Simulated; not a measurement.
**GaH3 (triplet): one geometry, many settings at distance Ga1–H2 = 3.468 Å**

What do other methods and options give for GaH3 (triplet) at this geometry, and how long do they take?

Program: an electronic-structure code, Gaussian basis. Level of theory: the settings change from run to run. These are calculated values, not measurements.

13 further runs of the same task are left out: 9 that didn't finish, 4 set aside as unsound or not needed.

## (1) What is computed

The geometry derives from a PBE0/def2-TZVP stationary point (not a proven minimum). One bond is set to the value named and the two fragments are kept rigid. No spin-orbit coupling is included. 

4 atoms, charge 0, spin multiplicity 3.

Atoms are counted from 1 here; the program's logs count them from 0.

Bond lengths: Ga1–H3 1.955 Å, Ga1–H4 1.955 Å, H3–H4 0.811 Å. Angles: H3–Ga1–H4 23.9°, Ga1–H3–H4 78.0°, Ga1–H4–H3 78.0°.

## (2) MP2 on ROHF/cc-pVDZ

in.yaml

```yaml
crystal:
  periodic: [false, false, false]
  atoms:
    - {symbol: Ga, position_ang: [0.000000, 0.052508, -0.037533]}
    - {symbol: H, position_ang: [0.000000, -3.241441, -1.122393]}
    - {symbol: H, position_ang: [0.405418, -0.195376, 1.859343]}
    - {symbol: H, position_ang: [-0.405418, -0.195376, 1.859343]}
basis:
  gaussian: {orbitals: cc-pVDZ}
magnetization: {spin_polarized: false, initial_magnetization: 2}
correlation: {method: mp2, electrons: valence}
accuracy: high
scf: {lower_state_search: off}
```

Started as:

```sh
dft run in.yaml --threads 1 --pin off --events-out ev --progress --plain --max-ram 2393MiB
```

Log:

```text
Functional definition: HF
  name "HF"
  cite "Fock, Z. Phys. 61, 126 (1930) doi:10.1007/BF01340294"
  parent pbe
  exchange = exact_x
  correlation = 0
these checks for a lower state are left out or cut short: stability, starts, cluster_reference, orbital_swaps, neighbouring_geometries, increment
835 factors; integrals over basis functions are off by at most 4.5e-9 eV
mean field evaluation 1: about -52375.5425 eV, gradient 7.5e0 eV
mean field evaluation 2: about -52375.5559 eV, gradient 7.5e0 eV
mean field evaluation 4: about -52376.2789 eV, gradient 1.6e0 eV
mean field evaluation 8: about -52376.3177 eV, gradient 1.8e-3 eV
mean field evaluation 16: about -52376.3177 eV, gradient 1.5e-8 eV
mean field -52376.31771906 eV, -1924.7941742320 hartree, gradient 1.5e-8 eV, S^2 2.000000; 0 other end points of the search recorded, 0 dependent functions left out
9 core orbitals not correlated: weight in the atoms' cores, before any rotation towards them, 1.000 or more for the frozen orbitals, at most 0.000 for the correlated occupied ones
reference -52376.31771906 eV, -1924.7941742320 hartree; 9, 7 occupied and 24, 26 virtual orbitals, 835 factors
second order -2.21390905 eV of doubles, -0.04347518 eV of singles
Total energy: -52378.57510328 eV, -1924.8771315721 hartree
Checks for a lower state left out: stability, starts, cluster_reference, orbital_swaps, neighbouring_geometries, increment
```

Wall time 0.6 s (1 thread of Arm Neoverse V2, shared host).

## (3) MP2 on ROHF/def2-SVP

Edit in.yaml of step 2 so:

```diff
@@ -8,6 +8,4 @@
 basis:
-  gaussian: {orbitals: cc-pVDZ}
+  gaussian: {orbitals: def2-SVP}
 magnetization: {spin_polarized: false, initial_magnetization: 2}
-correlation: {method: mp2, electrons: valence}
-accuracy: high
-scf: {lower_state_search: off}
+correlation: {method: mp2, electrons: outside_noble_gas}
```

The command is unchanged.

Log:

```text
Functional definition: HF
  name "HF"
  cite "Fock, Z. Phys. 61, 126 (1930) doi:10.1007/BF01340294"
  parent pbe
  exchange = exact_x
  correlation = 0
474 factors; integrals over basis functions are off by at most 7.5e-4 eV
mean field evaluation 1: about -52369.6202 eV, gradient 7.5e0 eV
mean field evaluation 2: about -52369.6291 eV, gradient 7.5e0 eV
mean field evaluation 4: about -52370.3512 eV, gradient 1.8e0 eV
mean field evaluation 8: about -52370.3904 eV, gradient 1.4e-3 eV
mean field evaluation 16: about -52369.8559 eV, gradient 1.6e-1 eV
mean field evaluation 32: about -52370.1100 eV, gradient 1.4e0 eV
mean field -52370.39038727 eV, -1924.5763488068 hartree, gradient 2.6e-6 eV, S^2 2.000000; 6 other end points of the search recorded, 0 dependent functions left out
mean field evaluation 64: about -52370.4691 eV, gradient 1.7e-1 eV
mean field evaluation 96: about -52369.9441 eV, gradient 2.2e-1 eV
14 core orbitals not correlated: weight in the atoms' cores, before any rotation towards them, 0.998 or more for the frozen orbitals, at most 0.002 for the correlated occupied ones
reference -52370.39038727 eV, -1924.5763488068 hartree; 4, 2 occupied and 29, 31 virtual orbitals, 474 factors
second order -1.75307160 eV of doubles, -0.04069839 eV of singles
Total energy: -52372.18415727 eV, -1924.6422686381 hartree
```

Wall time 1.4 s (1 thread of Arm Neoverse V2, shared host).

## (4) MRCISD+Q(4,5)/6-31G

Edit in.yaml of step 3 so:

```diff
@@ -8,4 +8,4 @@
 basis:
-  gaussian: {orbitals: def2-SVP}
+  gaussian: {orbitals: 6-31G}
 magnetization: {spin_polarized: false, initial_magnetization: 2}
-correlation: {method: mp2, electrons: outside_noble_gas}
+correlation: {method: fic_mrcisd_q, electrons: outside_noble_gas, active_space: {window: {electrons: 4, orbitals: 5}}}
```

Same command.

Log:

```text
Functional definition: HF
  name "HF"
  cite "Fock, Z. Phys. 61, 126 (1930) doi:10.1007/BF01340294"
  parent pbe
  exchange = exact_x
  correlation = 0
352 factors; integrals over basis functions are off by at most 1.1e-3 eV
mean field evaluation 1: about -52367.3056 eV, gradient 7.4e0 eV
mean field evaluation 2: about -52367.3213 eV, gradient 7.4e0 eV
mean field evaluation 4: about -52367.9612 eV, gradient 1.5e0 eV
mean field evaluation 8: about -52367.9935 eV, gradient 1.3e-3 eV
mean field evaluation 16: about -52367.4291 eV, gradient 2.6e-1 eV
mean field evaluation 32: about -52367.9906 eV, gradient 1.8e-1 eV
mean field -52367.99350719 eV, -1924.4882650883 hartree, gradient 2.5e-6 eV, S^2 2.000000; 6 other end points of the search recorded, 0 dependent functions left out
reference -52367.99350719 eV, -1924.4882650883 hartree; 18, 16 occupied and 17, 19 virtual orbitals, 352 factors
state -52368.69599470 eV, -1924.5140810280 hartree
contracted CI cycle   1: correlation 0.00000000 eV, 0.0000000000 hartree, residual 5.05e0 eV
contracted CI cycle   2: correlation -0.81912672 eV, -0.0301023519 hartree, residual 2.02e0 eV
contracted CI cycle   3: correlation -0.91289275 eV, -0.0335481898 hartree, residual 7.47e-1 eV
contracted CI cycle   4: correlation -0.92542507 eV, -0.0340087442 hartree, residual 3.42e-1 eV
contracted CI cycle   5: correlation -0.92790815 eV, -0.0340999954 hartree, residual 1.27e-1 eV
contracted CI cycle   6: correlation -0.92832429 eV, -0.0341152883 hartree, residual 5.85e-2 eV
contracted CI cycle   7: correlation -0.92840918 eV, -0.0341184081 hartree, residual 2.74e-2 eV
contracted CI cycle   8: correlation -0.92842774 eV, -0.0341190901 hartree, residual 1.29e-2 eV
contracted CI cycle   9: correlation -0.92843150 eV, -0.0341192285 hartree, residual 4.92e-3 eV
contracted CI cycle  10: correlation -0.92843226 eV, -0.0341192562 hartree, residual 2.41e-3 eV
contracted CI cycle  11: correlation -0.92843249 eV, -0.0341192648 hartree, residual 1.43e-3 eV
contracted CI cycle  12: correlation -0.92843256 eV, -0.0341192672 hartree, residual 6.64e-4 eV
state -52368.69599470 eV, -1924.5140810280 hartree; corrected -52369.66982128 eV, -1924.5498684948 hartree
state -52368.55896478 eV, -1924.5090452715 hartree
contracted CI cycle   1: correlation 0.00000000 eV, 0.0000000000 hartree, residual 7.07e0 eV
contracted CI cycle   2: correlation -1.02138433 eV, -0.0375351816 hartree, residual 1.25e0 eV
contracted CI cycle   3: correlation -1.05969558 eV, -0.0389430941 hartree, residual 3.20e-1 eV
contracted CI cycle   4: correlation -1.06210797 eV, -0.0390317481 hartree, residual 9.47e-2 eV
contracted CI cycle   5: correlation -1.06234819 eV, -0.0390405760 hartree, residual 3.04e-2 eV
contracted CI cycle   6: correlation -1.06237392 eV, -0.0390415216 hartree, residual 9.70e-3 eV
contracted CI cycle   7: correlation -1.06237647 eV, -0.0390416151 hartree, residual 3.41e-3 eV
contracted CI cycle   8: correlation -1.06237672 eV, -0.0390416243 hartree, residual 1.02e-3 eV
state -52368.55896478 eV, -1924.5090452715 hartree; corrected -52369.65545095 eV, -1924.5493403951 hartree
state -52368.69599470 eV, -1924.5140810280 hartree; corrected -52369.66982128 eV, -1924.5498684948 hartree
Total energy: -52369.66982128 eV, -1924.5498684948 hartree
```

Run time: 1.6 s. Hardware: 1 thread of Arm Neoverse V2, shared host.

From the report: 48 determinants; active occupations 1.97, 1.00, 1.00, 0.02, 0.01.

## (5) HF/cc-pVDZ

in.yaml

```yaml
crystal:
  periodic: [false, false, false]
  atoms:
    - {symbol: Ga, position_ang: [0.000000, 0.052508, -0.037533]}
    - {symbol: H, position_ang: [0.000000, -3.241441, -1.122393]}
    - {symbol: H, position_ang: [0.405418, -0.195376, 1.859343]}
    - {symbol: H, position_ang: [-0.405418, -0.195376, 1.859343]}
basis:
  gaussian: {orbitals: cc-pVDZ}
magnetization: {spin_polarized: true, initial_magnetization: 2}
hamiltonian: {xc: hf}
accuracy: high
output: {forces: true, orbitals: {seedname: orbitals}}
```

The command is unchanged.

Log:

```text
Functional definition: HF
  name "HF"
  cite "Fock, Z. Phys. 61, 126 (1930) doi:10.1007/BF01340294"
  parent pbe
  exchange = exact_x
  correlation = 0
835 factors; integrals over basis functions are off by at most 4.5e-9 eV
mean field evaluation 1: about -52375.5926 eV, gradient 6.4e0 eV
mean field evaluation 2: about -52375.6068 eV, gradient 6.4e0 eV
mean field evaluation 4: about -52376.3838 eV, gradient 5.9e-1 eV
mean field evaluation 8: about -52376.3986 eV, gradient 6.2e-3 eV
mean field evaluation 16: about -52367.1187 eV, gradient 1.5e1 eV
mean field evaluation 32: about -52375.1311 eV, gradient 5.1e0 eV
mean field evaluation 64: about -52374.2570 eV, gradient 3.5e-1 eV
mean field -52376.39857603 eV, -1924.7971456709 hartree, gradient 2.4e-8 eV, S^2 2.017916; 3 other end points of the search recorded, 0 dependent functions left out
the calculation of the forces begins
reference -52376.39857603 eV, -1924.7971456709 hartree; 18, 16 occupied and 24, 26 virtual orbitals, 835 factors
Total energy: -52376.39857603 eV, -1924.7971456709 hartree
Atom 0 at     0.000000     0.052508    -0.037533 Å, force    -0.000000     0.203380    -1.451441 eV/Å
Atom 1 at     0.000000    -3.241441    -1.122393 Å, force    -0.000000    -0.009457    -0.000722 eV/Å
Atom 2 at     0.405418    -0.195376     1.859343 Å, force    -0.858970    -0.096962     0.726081 eV/Å
Atom 3 at    -0.405418    -0.195376     1.859343 Å, force     0.858970    -0.096962     0.726081 eV/Å
Dipole moment:    -0.000000    -0.036684     0.239150 e Å
```

It took 1.5 s on 1 thread of Arm Neoverse V2, shared host.

From the report: ⟨S²⟩ of the determinant 2.018 (pure triplet: 2.00).

## (6) CCSD on UHF/6-31G

Edit in.yaml of step 5 so:

```diff
@@ -8,6 +8,6 @@
 basis:
-  gaussian: {orbitals: cc-pVDZ}
+  gaussian: {orbitals: 6-31G}
 magnetization: {spin_polarized: true, initial_magnetization: 2}
-hamiltonian: {xc: hf}
-accuracy: high
-output: {forces: true, orbitals: {seedname: orbitals}}
+correlation: {method: ccsd, electrons: all}
+scf: {omitted_lower_state_checks: [cluster_reference]}
+output: {forces: true}
```

Same command.

Log:

```text
Functional definition: HF
  name "HF"
  cite "Fock, Z. Phys. 61, 126 (1930) doi:10.1007/BF01340294"
  parent pbe
  exchange = exact_x
  correlation = 0
these checks for a lower state are left out or cut short: cluster_reference
352 factors; integrals over basis functions are off by at most 1.1e-3 eV
mean field evaluation 1: about -52367.3977 eV, gradient 5.9e0 eV
mean field evaluation 2: about -52367.4155 eV, gradient 5.9e0 eV
mean field evaluation 4: about -52368.0001 eV, gradient 6.6e-1 eV
mean field evaluation 8: about -52368.0110 eV, gradient 7.8e-4 eV
mean field evaluation 16: about -52367.4453 eV, gradient 2.1e-1 eV
mean field evaluation 32: about -52367.1506 eV, gradient 3.5e0 eV
mean field -52368.01103579 eV, -1924.4889092524 hartree, gradient 1.6e-6 eV, S^2 2.005971; 8 other end points of the search recorded, 0 dependent functions left out
reference -52368.01103579 eV, -1924.4889092524 hartree; 18, 16 occupied and 17, 19 virtual orbitals, 352 factors
second order -7.02375302 eV of doubles, -0.00000000 eV of singles
cycle   1  -6.50489591 eV  change    5.2e-1 eV  update   7.0e-2
cycle   2  -6.85299310 eV  change   -3.5e-1 eV  update   2.7e-2
cycle   3  -6.86189088 eV  change   -8.9e-3 eV  update   1.2e-2
cycle   4  -6.85427300 eV  change    7.6e-3 eV  update   3.5e-3
cycle   5  -6.85753516 eV  change   -3.3e-3 eV  update   1.8e-3
cycle   6  -6.85837250 eV  change   -8.4e-4 eV  update   1.0e-3
cycle   7  -6.85772741 eV  change    6.5e-4 eV  update   6.0e-4
cycle   8  -6.85804030 eV  change   -3.1e-4 eV  update   4.0e-4
cycle   9  -6.85815241 eV  change   -1.1e-4 eV  update   2.6e-4
cycle  10  -6.85799763 eV  change    1.5e-4 eV  update   1.3e-4
cycle  11  -6.85814978 eV  change   -1.5e-4 eV  update   6.6e-5
cycle  12  -6.85806178 eV  change    8.8e-5 eV  update   3.8e-5
cycle  13  -6.85808806 eV  change   -2.6e-5 eV  update   1.9e-5
cycle  14  -6.85809470 eV  change   -6.6e-6 eV  update   9.3e-6
cycle  15  -6.85808557 eV  change    9.1e-6 eV  update   3.9e-6
cycle  16  -6.85808690 eV  change   -1.3e-6 eV  update   1.8e-6
cycle  17  -6.85808660 eV  change    3.0e-7 eV  update   8.3e-7
cycle  18  -6.85808620 eV  change    4.0e-7 eV  update   4.1e-7
cycle  19  -6.85808657 eV  change   -3.7e-7 eV  update   2.3e-7
the calculation of the forces begins
Total energy: -52374.86912236 eV, -1924.7409392852 hartree
Atom 0 at     0.000000     0.052508    -0.037533 Å, force    -0.000000     0.243687    -1.772989 eV/Å
Atom 1 at     0.000000    -3.241441    -1.122393 Å, force    -0.000000    -0.004480     0.003083 eV/Å
Atom 2 at     0.405418    -0.195376     1.859343 Å, force    -0.772255    -0.119604     0.884952 eV/Å
Atom 3 at    -0.405418    -0.195376     1.859343 Å, force     0.772255    -0.119604     0.884953 eV/Å
Dipole moment:     0.000000    -0.038701     0.185147 e Å
Checks for a lower state left out: cluster_reference
```

Run time: 4.6 s. Hardware: 1 thread of Arm Neoverse V2, shared host.

From the report: ⟨S²⟩ of the determinant 2.006 (pure triplet: 2.00); correlation -6.8581 eV; T1 0.006; largest double amplitude 0.09.

(Part 1 of 2 ends here.)
